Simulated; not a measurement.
# CH₆BBrSi: a short trajectory

Aim: follow CH₆BBrSi for 30 steps with a Langevin thermostat (500 K) and see how far bonds stretch and how energy moves between motion and potential.

Method: PBE/def2-SVP with D4 dispersion; program: unnamed code, Gaussian basis.

### 1 Structure used throughout

The geometry comes from an earlier relaxation with PBE0-D4 in a triple-zeta def2 set; it is a stationary point, not always the lowest conformer.

SMILES `CB([SiH3])Br`, 10 atoms, charge 0, spin multiplicity 1.

Atoms are counted from 1 here; the program's logs count them from 0.

Bond lengths: C1–B2 1.550 Å, C1–H5 1.095 Å, C1–H6 1.100 Å, C1–H7 1.091 Å, B2–Si3 2.022 Å, B2–Br4 1.923 Å, Si3–H8 1.488 Å, Si3–H9 1.490 Å, Si3–H10 1.490 Å. Angles: B2–C1–H5 111.7°, B2–C1–H6 106.8°, B2–C1–H7 115.1°, H5–C1–H6 104.9°, H5–C1–H7 109.9°, H6–C1–H7 107.8°, C1–B2–Si3 125.5°, C1–B2–Br4 119.3°, Si3–B2–Br4 115.2°, B2–Si3–H8 110.7°, B2–Si3–H9 112.4°, B2–Si3–H10 108.6°, H8–Si3–H9 108.7°, H8–Si3–H10 108.2°, H9–Si3–H10 108.1°.

### 2 Dynamics

Contents of in.yaml:

```yaml
crystal:
  periodic: [false, false, false]
  atoms:
    - {symbol: C, position_ang: [-0.564058, 1.391577, -0.524653]}
    - {symbol: B, position_ang: [-0.391092, -0.148215, -0.468435]}
    - {symbol: Si, position_ang: [0.831375, -1.145976, 0.795363]}
    - {symbol: Br, position_ang: [-1.417040, -1.254043, -1.660668]}
    - {symbol: H, position_ang: [0.393658, 1.909905, -0.413968]}
    - {symbol: H, position_ang: [-1.146147, 1.678431, 0.363961]}
    - {symbol: H, position_ang: [-1.090129, 1.765640, -1.403798]}
    - {symbol: H, position_ang: [0.089696, -2.225512, 1.501374]}
    - {symbol: H, position_ang: [1.451130, -0.249345, 1.811286]}
    - {symbol: H, position_ang: [1.925808, -1.773763, 0.002437]}
basis:
  gaussian: {orbitals: def2-SVP}
hamiltonian: {xc: {name: PBE}, dispersion: d4}
md: {timestep: 2 fs, n_steps: 30, ensemble: nvt_langevin, temperature: 500, initial_velocities: maxwell_boltzmann, friction: 0.01, seed: 603}
```

Started as:

```
dft run in.yaml --threads 4 --pin off --events-out ev --progress --plain --max-ram 10444MiB
```

Log:

```text
Functional definition: PBE
  name "PBE"
  cite "Perdew, Burke & Ernzerhof, Phys. Rev. Lett. 77, 3865 (1996) doi:10.1103/PhysRevLett.77.3865"
  parent pbe
  parameter kappa = 0.804
  parameter beta = 0.06672455060314922
  exchange = pbe_x(kappa = kappa, mu = beta*pi^2/3)
  correlation = pbe_c(beta = beta)
1201 factors; their error is unknown
mean field evaluation 1: about -79697.5981 eV, gradient 5.6e1 eV
mean field evaluation 2: about -79683.9987 eV, gradient 8.5e1 eV
mean field evaluation 4: about -79705.8449 eV, gradient 7.2e0 eV
mean field evaluation 8: about -79706.0018 eV, gradient 5.4e-2 eV
mean field evaluation 16: about -79705.9013 eV, gradient 4.7e-5 eV
mean field -79705.90127937 eV, -2929.1378454166 hartree, gradient 4.6e-5 eV, S^2 0.000000; 0 other end points of the search recorded, 0 dependent functions left out
the calculation of the forces begins
reference -79705.90131593 eV, -2929.1378467602 hartree; 33, 33 occupied and 75, 75 virtual orbitals, 1201 factors
md step     0: t =     0.00 fs  T =   450.0 K  F+E_penalty+E_count = -79706.12098142 eV  E_kin = 0.581670 eV  (25 SCF iters)
these checks for a lower state are left out or cut short: starts, cluster_reference, orbital_swaps, neighbouring_geometries, increment
1201 factors; their error is unknown
mean field -79705.79728803 eV, -2929.1340238053 hartree, gradient 1.5e-5 eV, S^2 0.000000; 0 other end points of the search recorded, 0 dependent functions left out
the calculation of the forces begins
reference -79705.79732438 eV, -2929.1340251410 hartree; 33, 33 occupied and 75, 75 virtual orbitals, 1201 factors
md step     1: t =     2.00 fs  T =   372.2 K  F+E_penalty+E_count = -79706.01786457 eV  E_kin = 0.481155 eV  (28 SCF iters, 7 dispersion substeps)
these checks for a lower state are left out or cut short: starts, cluster_reference, orbital_swaps, neighbouring_geometries, increment
1201 factors; their error is unknown
mean field -79705.67253207 eV, -2929.1294391084 hartree, gradient 1.7e-5 eV, S^2 0.000000; 0 other end points of the search recorded, 0 dependent functions left out
the calculation of the forces begins
reference -79705.67256820 eV, -2929.1294404362 hartree; 33, 33 occupied and 75, 75 virtual orbitals, 1201 factors
md step     2: t =     4.00 fs  T =   257.1 K  F+E_penalty+E_count = -79705.89368509 eV  E_kin = 0.332337 eV  (27 SCF iters, 7 dispersion substeps)
[... from here on, the SCF cycles and remarks between the steps are left out ...]
md step     3: t =     6.00 fs  T =   280.5 K  F+E_penalty+E_count = -79705.88061743 eV  E_kin = 0.362564 eV  (28 SCF iters, 7 dispersion substeps)
md step     4: t =     8.00 fs  T =   248.5 K  F+E_penalty+E_count = -79705.81081195 eV  E_kin = 0.321177 eV  (28 SCF iters, 7 dispersion substeps)
md step     5: t =    10.00 fs  T =   197.3 K  F+E_penalty+E_count = -79705.70428471 eV  E_kin = 0.254971 eV  (28 SCF iters, 7 dispersion substeps)
md step     6: t =    12.00 fs  T =   190.1 K  F+E_penalty+E_count = -79705.70562729 eV  E_kin = 0.245720 eV  (28 SCF iters, 7 dispersion substeps)
md step     7: t =    14.00 fs  T =   232.4 K  F+E_penalty+E_count = -79705.78529366 eV  E_kin = 0.300429 eV  (28 SCF iters, 7 dispersion substeps)
md step     8: t =    16.00 fs  T =   248.6 K  F+E_penalty+E_count = -79705.81907451 eV  E_kin = 0.321387 eV  (28 SCF iters, 7 dispersion substeps)
md step     9: t =    18.00 fs  T =   230.2 K  F+E_penalty+E_count = -79705.77506387 eV  E_kin = 0.297620 eV  (29 SCF iters, 7 dispersion substeps)
md step    10: t =    20.00 fs  T =   262.6 K  F+E_penalty+E_count = -79705.80091417 eV  E_kin = 0.339395 eV  (27 SCF iters, 7 dispersion substeps)
md step    11: t =    22.00 fs  T =   277.0 K  F+E_penalty+E_count = -79705.84839541 eV  E_kin = 0.358044 eV  (29 SCF iters, 7 dispersion substeps)
md step    12: t =    24.00 fs  T =   269.5 K  F+E_penalty+E_count = -79705.81376131 eV  E_kin = 0.348368 eV  (28 SCF iters, 7 dispersion substeps)
md step    13: t =    26.00 fs  T =   300.5 K  F+E_penalty+E_count = -79705.77487512 eV  E_kin = 0.388402 eV  (28 SCF iters, 7 dispersion substeps)
md step    14: t =    28.00 fs  T =   403.2 K  F+E_penalty+E_count = -79705.82755206 eV  E_kin = 0.521166 eV  (28 SCF iters, 7 dispersion substeps)
md step    15: t =    30.00 fs  T =   388.0 K  F+E_penalty+E_count = -79705.87650055 eV  E_kin = 0.501470 eV  (27 SCF iters, 7 dispersion substeps)
md step    16: t =    32.00 fs  T =   386.8 K  F+E_penalty+E_count = -79705.85746160 eV  E_kin = 0.499938 eV  (27 SCF iters, 7 dispersion substeps)
md step    17: t =    34.00 fs  T =   390.8 K  F+E_penalty+E_count = -79705.80961700 eV  E_kin = 0.505174 eV  (27 SCF iters, 7 dispersion substeps)
md step    18: t =    36.00 fs  T =   420.9 K  F+E_penalty+E_count = -79705.83588224 eV  E_kin = 0.544118 eV  (28 SCF iters, 7 dispersion substeps)
md step    19: t =    38.00 fs  T =   369.0 K  F+E_penalty+E_count = -79705.78807786 eV  E_kin = 0.477015 eV  (27 SCF iters, 7 dispersion substeps)
md step    20: t =    40.00 fs  T =   263.1 K  F+E_penalty+E_count = -79705.69242894 eV  E_kin = 0.340091 eV  (29 SCF iters, 7 dispersion substeps)
md step    21: t =    42.00 fs  T =   241.5 K  F+E_penalty+E_count = -79705.67480912 eV  E_kin = 0.312201 eV  (29 SCF iters, 7 dispersion substeps)
md step    22: t =    44.00 fs  T =   306.4 K  F+E_penalty+E_count = -79705.74503314 eV  E_kin = 0.395997 eV  (29 SCF iters, 7 dispersion substeps)
md step    23: t =    46.00 fs  T =   325.4 K  F+E_penalty+E_count = -79705.76986329 eV  E_kin = 0.420649 eV  (29 SCF iters, 7 dispersion substeps)
md step    24: t =    48.00 fs  T =   315.5 K  F+E_penalty+E_count = -79705.76335916 eV  E_kin = 0.407784 eV  (28 SCF iters, 7 dispersion substeps)
md step    25: t =    50.00 fs  T =   331.7 K  F+E_penalty+E_count = -79705.84203889 eV  E_kin = 0.428817 eV  (29 SCF iters, 7 dispersion substeps)
md step    26: t =    52.00 fs  T =   441.7 K  F+E_penalty+E_count = -79705.90390694 eV  E_kin = 0.570977 eV  (29 SCF iters, 7 dispersion substeps)
md step    27: t =    54.00 fs  T =   444.1 K  F+E_penalty+E_count = -79705.80877930 eV  E_kin = 0.574095 eV  (28 SCF iters, 7 dispersion substeps)
md step    28: t =    56.00 fs  T =   324.4 K  F+E_penalty+E_count = -79705.65909518 eV  E_kin = 0.419334 eV  (28 SCF iters, 7 dispersion substeps)
md step    29: t =    58.00 fs  T =   333.5 K  F+E_penalty+E_count = -79705.66499226 eV  E_kin = 0.431095 eV  (28 SCF iters, 7 dispersion substeps)
these checks for a lower state are left out or cut short: starts, cluster_reference, orbital_swaps, neighbouring_geometries, increment
1201 factors; their error is unknown
mean field -79705.49064809 eV, -2929.1227549955 hartree, gradient 2.0e-5 eV, S^2 0.000000; 0 other end points of the search recorded, 0 dependent functions left out
the calculation of the forces begins
reference -79705.49068465 eV, -2929.1227563390 hartree; 33, 33 occupied and 75, 75 virtual orbitals, 1201 factors
1201 factors; their error is unknown
mean field evaluation 256: about -79705.4906 eV, gradient 1.6e-1 eV
mean field -79705.49064809 eV, -2929.1227549955 hartree, gradient 2.0e-5 eV, S^2 0.000000; 1 other end points of the search recorded, 0 dependent functions left out
the calculation of the forces begins
reference -79705.49068465 eV, -2929.1227563390 hartree; 33, 33 occupied and 75, 75 virtual orbitals, 1201 factors
md step    30: t =    60.00 fs  T =   390.7 K  F+E_penalty+E_count = -79705.70767516 eV  E_kin = 0.504981 eV  (27 SCF iters, 7 dispersion substeps)
Total energy: -79705.70771172 eV, -2929.1307319366 hartree
Atom 0 at    -0.789861     1.520443    -0.504588 Å, force    -1.146682    -2.058617    -0.608584 eV/Å
Atom 1 at    -0.484042    -0.038342    -0.611970 Å, force     1.588445     0.395081     2.057321 eV/Å
Atom 2 at     0.759192    -1.104398     0.889316 Å, force    -1.036096     1.114289    -0.621522 eV/Å
Atom 3 at    -1.347776    -1.213843    -1.771299 Å, force    -0.628234    -0.554343    -0.896977 eV/Å
Atom 4 at     0.064455     2.140086    -0.297970 Å, force     0.874731     0.650871     0.045048 eV/Å
Atom 5 at    -1.348014     1.449481     0.477486 Å, force    -0.197848     0.451954    -0.481772 eV/Å
Atom 6 at    -1.417239     1.837383    -1.388139 Å, force     0.247599     0.258421     0.843760 eV/Å
Atom 7 at    -0.179227    -1.884982     1.792326 Å, force     0.092770    -0.235943    -0.319836 eV/Å
Atom 8 at     1.304353    -0.108885     1.906945 Å, force     0.328404    -0.159171    -0.333435 eV/Å
Atom 9 at     1.793193    -1.978278     0.195708 Å, force    -0.123090     0.137460     0.315996 eV/Å
Dipole moment:    -0.063017     0.205846    -0.067492 e Å
```

Run time: 12 s. Hardware: 4 threads of AMD EPYC 9R45, shared host.

### 3 The trajectory

One row in 2; energies are counted from the first frame:

```
time (fs)  T (K)  potential (meV)  B2–Si3 (Å)
      0.0    450              0.0       2.022
      4.0    257            227.3       2.023
      8.0    248            310.2       2.015
     12.0    190            415.4       2.023
     16.0    249            301.9       2.041
     20.0    263            320.1       2.043
     24.0    270            307.2       2.023
     28.0    403            293.4       1.996
     32.0    387            263.5       1.971
     36.0    421            285.1       1.954
     40.0    263            428.6       1.964
     44.0    306            375.9       1.997
     48.0    315            357.6       2.052
     52.0    442            217.1       2.114
     56.0    324            461.9       2.177
     60.0    391            413.3       2.222
```

Positions (Å) and forces (eV/Å) at 60.0 fs:

```xyz
10

C    -0.790    1.520   -0.505   -1.147   -2.059   -0.609
B    -0.484   -0.038   -0.612    1.588    0.395    2.057
Si    0.759   -1.104    0.889   -1.036    1.114   -0.622
Br   -1.348   -1.214   -1.771   -0.628   -0.554   -0.897
H     0.064    2.140   -0.298    0.875    0.651    0.045
H    -1.348    1.449    0.477   -0.198    0.452   -0.482
H    -1.417    1.837   -1.388    0.248    0.258    0.844
H    -0.179   -1.885    1.792    0.093   -0.236   -0.320
H     1.304   -0.109    1.907    0.328   -0.159   -0.333
H     1.793   -1.978    0.196   -0.123    0.137    0.316
```

### 4 Summary of results

| quantity | value |
| --- | --- |
| length | 30 steps of 2.0 fs |
| temperature, first and last frame | 450, 391 K |
| temperature, second half | mean 355 K, from 242 to 444 K |
| swing of the potential | 462 meV |
| range of B2–Si3 | 1.954 to 2.222 Å |

The temperature starts at 450 K and ranges from 190 to 450 K; in so small a system it swings widely. B2–Si3 swings most, by 0.27 Å; no bond breaks. A run of 60 fs gives no averages.
